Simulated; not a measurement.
# NbN: stress in a strained cell, part 2 of 2

Aim: deform NbN (zz strain of +1 %) and compute stress, forces and field gradients with LAPW, PAW and all-electron datasets made for the crystal.

DFT LDA; a database cell (COD). «Crystal datasets» are all-electron PAW datasets made for this crystal. Earlier steps stand in the parts before.

## Step 5: All-electron PAW on datasets made for the crystal

input.yaml reads:

```yaml
crystal:
  lattice:
    - [2.9670011375, 0.0, 0.0]
    - [-1.4835005688, 2.5694983581, 0.0]
    - [0.0, 0.0, 5.59338]
  atoms:
    - { symbol: Nb, position: [0.3333333333, 0.6666666667, 0.25] }
    - { symbol: Nb, position: [0.6666666667, 0.3333333333, 0.75] }
    - { symbol: "N", position: [0.0, 0.0, 0.0] }
    - { symbol: "N", position: [0.0, 0.0, 0.5] }
kpoints:
  mp_grid: { grid: [13, 13, 6] }
scf:
  occupations: { method: fermi_dirac, width: 0.03 }
hamiltonian:
  xc: lda
  pseudopotentials: { kind: all_electron, datasets: crystal }
output:
  forces: true
  stress: true
  eigenvalues: true
  efg: { contact_densities: true }
```

Started as:

```console
$ dft run input.yaml --threads 1 --pin off --max-ram 4096MiB --backend cpu --events-out ev --progress --plain --runs-dir out
```

The log of the run:

```text
hamiltonian.pseudopotentials.datasets: crystal makes datasets for this crystal and solves the spheres of its atoms anew in each pass: cutoff 360.0 eV, the density's 1440.0 eV; for an error of 0.50 meV an atom under PBE, 2.0 meV for the cell; an energy difference from a run of another recipe may be off by several times the error for the cell, under r2SCAN by more, where some 0.1 meV an atom stays at smaller errors; N in spheres of 1.005 Å, 5 of its electrons in bands; Nb in spheres of 1.201 Å, 13 of its electrons in bands
band count auto-derived: 29 (N_el = 36.0; filled up to band 18; 22 by the electrons, moments and atoms)
Nb: output.efg is read without spin–orbit coupling, which moves field gradients at and beside such atoms by some per cent and up to a factor of two; PAW files take it under magnetization.noncollinear and magnetization.spin_orbit
Engine: dft
Pseudopotentials: kind: all_electron
Pseudopotential: Nb, paw, valence charge 13, recommended cutoff 360 eV (normal), Koelling and Harmon's equation, gaussian nucleus
Pseudopotential: N, paw, valence charge 5, recommended cutoff 360 eV (normal), Koelling and Harmon's equation, gaussian nucleus
Functional definition: SPW92
  exchange = slater_x
  correlation = pw_c
Crystal: 4 atoms, lattice volume = 42.642 Å³
Basis set: ecut = 360 eV, 659 PW (Γ)
Bands: 29, of which v1, the nominal top of the filled ones, is band 18 counted from 1 (17 counted from 0)
Symmetry: 24 space group operations
Space group: P63/mmc (ITA 194), of the structure as read, at distance tolerance 3.5e-5 Å
k-points: 84 of 1014
Non-local potential: Nb, projectors of the file, l = 0: 2, l = 1: 2, l = 2: 1
Non-local potential: N, projectors of the file, l = 0: 1, l = 1: 2
PAW form: soft (Blöchl's): semilocal exchange-correlation on the pseudo side does not see the compensation charge
PAW one-centre angular grid: Nb, 590 points (default); XC on its mesh's 1843 points in the sphere
PAW one-centre angular grid: N, 110 points (default); XC on its mesh's 1959 points in the sphere
Initial density: superposition of atomic densities (neutral atoms: chi_scale 0, normalization atom)
Initial wavefunctions: pseudopotential atomic-orbital guess
Functional: x = slater, c = lda
iter 1 solved again at ethr=6.97e-2 eV; its pass at ethr=1.00e-1 eV (dr2=2.51e1 eV) is discarded
SCF iter   1: F=—  HF=-210643.902912 eV  |F-HF|=—  |Δ(HF+E_count)|=         —  Δρ=2.12e-1  dr2=2.39e1  ethr=6.97e-2  ⟨swp⟩=2.0  Hψ=12325  notcnv=0
preconditioner: auto → Kerker (q_TF=auto, 2.652 Å⁻¹)  [metal: Δε(μ)=0.032 eV  Ē_g=21.740 eV  σ=0.030 eV  W_gap=0.26  n_scr=10 (ndim 8)  ℏωp=32.2 eV  f_vac=0.000  D(μ)=0.78/eV (n_scr^D=2)]
iter 2 solved again at ethr=5.35e-3 eV; its pass at ethr=6.64e-2 eV (dr2=1.92e0 eV) is discarded
SCF iter   2: F=—  HF=-210638.459220 eV  |F-HF|=—  |Δ(HF+E_count)|=    5.44e0  Δρ=6.28e-2  dr2=1.88e0  ethr=5.35e-3  ⟨swp⟩=2.7  Hψ=9905  notcnv=0  defer=10
SCF iter   3: F=—  HF=-210637.892827 eV  |F-HF|=—  |Δ(HF+E_count)|=   5.66e-1  Δρ=3.40e-2  dr2=2.49e-1  ethr=5.22e-3  ⟨swp⟩=3.2  Hψ=5413  notcnv=0  defer=4
SCF iter   4: F=—  HF=-210637.867936 eV  |F-HF|=—  |Δ(HF+E_count)|=   2.49e-2  Δρ=8.84e-3  dr2=1.36e-2  ethr=6.93e-4  ⟨swp⟩=3.2  Hψ=5913  notcnv=0  defer=5
SCF iter   5: F=—  HF=-210637.864660 eV  |F-HF|=—  |Δ(HF+E_count)|=   3.28e-3  Δρ=1.44e-3  dr2=1.21e-3  ethr=3.79e-5  ⟨swp⟩=3.3  Hψ=6382  notcnv=0  defer=7
SCF iter   6: F=—  HF=-210637.865462 eV  |F-HF|=—  |Δ(HF+E_count)|=   8.02e-4  Δρ=3.47e-4  dr2=1.84e-5  ethr=3.35e-6  ⟨swp⟩=2.1  Hψ=5123  notcnv=0  defer=5
SCF iter   7: F=—  HF=-210637.865460 eV  |F-HF|=—  |Δ(HF+E_count)|=   2.17e-6  Δρ=8.16e-5  dr2=2.43e-6  ethr=5.10e-8  ⟨swp⟩=3.0  Hψ=4570  notcnv=0  defer=2
SCF iter   8: F=—  HF=-210637.865459 eV  |F-HF|=—  |Δ(HF+E_count)|=   6.25e-7  Δρ=2.16e-5  dr2=1.81e-7  ethr=6.76e-9  ⟨swp⟩=2.5  Hψ=4017  notcnv=0
SCF iter   9: F=-210637.865459 eV  HF=-210637.865459 eV  |F-HF|=3.41e-9  |Δ(HF+E_count)|=   4.62e-8  Δρ=3.55e-6  dr2=6.34e-9  ethr=5.03e-10  ⟨swp⟩=2.8  Hψ=4096  notcnv=0
SCF 1 converged in 9 iterations: F = -210637.865460 eV  dr2 = 6.34e-9
  Residual-converged pass: ⟨swp⟩=3.1  Hψ=4753  notcnv=0  max |occ|·‖R‖ = 6.6e-6 eV (tolerance 6.7e-6 eV)  dr2=6.13e-9  dr2_onsite=4.80e-10  max |Δocc| = 3.6e-10
SCF converged after 9 iterations
Free energy (F): -210637.865460 eV
Harris-Foulkes:  -210637.865460 eV  (|F-HF|=3.41e-9)
Internal energy: -210637.863630 eV  (E = F + TS)
E sigma→0 (E₀):  -210637.864545 eV
Entropy (-TS):   -0.001830 eV (-0.458 meV/atom)
Past the cutoff: the bands carry plane waves up to 1.75 times it, of which those up to 1.5 times it add -0.000127 eV an atom, each by itself; the spheres take 0.000124 eV an atom off the energy for waves past 1.75 times it
By the cutoff:   a pressure is off by up to 0.006 GPa (1.2 times the spheres' own share and the shells' term, over an atom's volume, and 0.004 GPa: a bound that held against runs at twice the plane waves)
Past the cutoffs: a stress includes 0.0014 GPa for waves and charges beyond them, in addition to the slope of what the spheres take
In the spheres:  the bands' charges fall short by 3.0e-6 e at most (sound up to 1e-3)
Fermi energy:    21.621133 eV
--- Per-component energies (eV) ---
  The terms above E_closure are by the made datasets' own strengths, without shells solved beside the bands.
--- Forces (eV/Å), atoms counted from 1 ---
  atom   1  Nb     0.00000000    -0.00000000     0.00000000
  atom   2  Nb     0.00000000     0.00000000    -0.00000000
  atom   3  N     -0.00000000     0.00000000     0.00000000
  atom   4  N     -0.00000000     0.00000000    -0.00000000
  max |Σ_I F_I| component: 2.96e-31 eV/Å
--- Stress (GPa, compression-positive) ---
      -10.507195      -0.000000       0.000000
        0.000000     -10.507195       0.000000
        0.000000       0.000000     -16.567400
  P = ⅓ Tr σ = -12.5273 GPa (-125.273 kbar)
--- PAW observables at the nuclei: V_zz in 10²¹ V/m², potentials from the cell's mean, atoms counted from 1 ---
  atom   1  Nb V_zz =    +4.269604   η = 0.0000   by run symmetry: allowed
            electrostatic potential = -6141.521298 V   contact ρ = 538614.778206 e/Å³
  atom   2  Nb V_zz =    +4.269604   η = 0.0000   by run symmetry: allowed
            electrostatic potential = -6141.521298 V   contact ρ = 538614.778206 e/Å³
  atom   3  N  V_zz =    -0.658200   η = 0.0000   by run symmetry: allowed
            electrostatic potential = -523.649478 V   contact ρ = 1390.760131 e/Å³
  atom   4  N  V_zz =    -0.658200   η = 0.0000   by run symmetry: allowed
            electrostatic potential = -523.649478 V   contact ρ = 1390.760131 e/Å³
--- Band table (eV; the first three rows and the last of 84) ---
  k-point 0: bands = ["-34.2365", "-34.1619", "-10.9892", "-10.1988", "-9.8082", "-9.8082", "-9.7729", "-9.7729", "4.4834", "6.9939", "12.8957", "16.5539", "16.5539", "17.6361", "17.6361", "18.6975", "18.8485", "20.5850", "20.5850", "21.9905", "21.9905", "22.2574", "24.2802", "25.0485", "25.0485", "26.3027"]
  k-point 1: bands = ["-34.2315", "-34.1669", "-10.9396", "-10.2556", "-9.8059", "-9.8059", "-9.7753", "-9.7753", "4.6241", "6.7750", "13.1890", "16.5822", "16.5822", "17.4798", "17.4798", "17.5236", "19.8933", "20.8801", "20.8801", "22.1352", "22.1352", "22.2033", "24.4817", "24.8394", "24.8394", "25.9709"]
  k-point 2: bands = ["-34.2180", "-34.1807", "-10.8020", "-10.4076", "-9.7994", "-9.7994", "-9.7817", "-9.7817", "5.0200", "6.2379", "13.9598", "16.2429", "16.6810", "16.6810", "17.1636", "17.1636", "20.8234", "21.5683", "21.5683", "21.9927", "22.4194", "22.4194", "24.4236", "24.4236", "25.0139", "25.2072"]
  k-point 83: bands = ["-34.0316", "-34.0316", "-10.6861", "-10.6861", "-10.5232", "-10.5232", "-10.2100", "-10.2100", "6.3654", "6.3654", "13.8163", "13.8163", "15.5755", "15.5755", "16.7116", "16.7116", "20.9447", "20.9447", "23.4613", "23.4613", "25.0177", "25.0177", "25.1318", "25.1318", "26.6384", "26.6384"]
```

Wall time 15 s (1 thread of Intel Xeon Platinum 8488C (Sapphire Rapids), shared host); peak memory 0.72 GiB.

Result: pressure -12.53 GPa; no gap; Vzz Nb1 4.27 (η = 0.00), N3 -0.66 (η = 0.00) (10²¹ V/m²).

## Step 6: Stress and forces compared

Stress (GPa, compression positive):

```csv
method,xx,yy,zz,yz,xz,xy
LAPW,-10.51,-10.51,-16.57,0.00,0.00,0.00
PAW,-10.57,-10.57,-16.58,0.00,0.00,0.00
crystal datasets,-10.51,-10.51,-16.57,0.00,0.00,0.00
```

| method | pressure (GPa) | Vzz Nb1 (10²¹ V/m²) | Vzz N3 (10²¹ V/m²) | SCF cycles, all passes |
| --- | --- | --- | --- | --- |
| LAPW | -12.53 | – | – | 9 |
| PAW | -12.58 | 4.19 | -0.66 | 6 |
| crystal datasets | -12.53 | 4.27 | -0.66 | 9 |

## Step 7: Results

The summary covers parts 1 to 2.

| quantity | value |
| --- | --- |
| pressure | LAPW -12.53, PAW -12.58, crystal datasets -12.53 GPa |
| largest shear or deviatoric stress (LAPW) | 4.04 GPa |

The largest part of the stress beyond the pressure is 4.04 GPa in size, in the zz component; the atoms are carried along and not relaxed. No run of the undeformed cell stands beside it, so the pressure holds what the given cell had before the change. PAW: stress within 0.07 GPa of LAPW. Crystal datasets: stress within 0.01 GPa of LAPW.
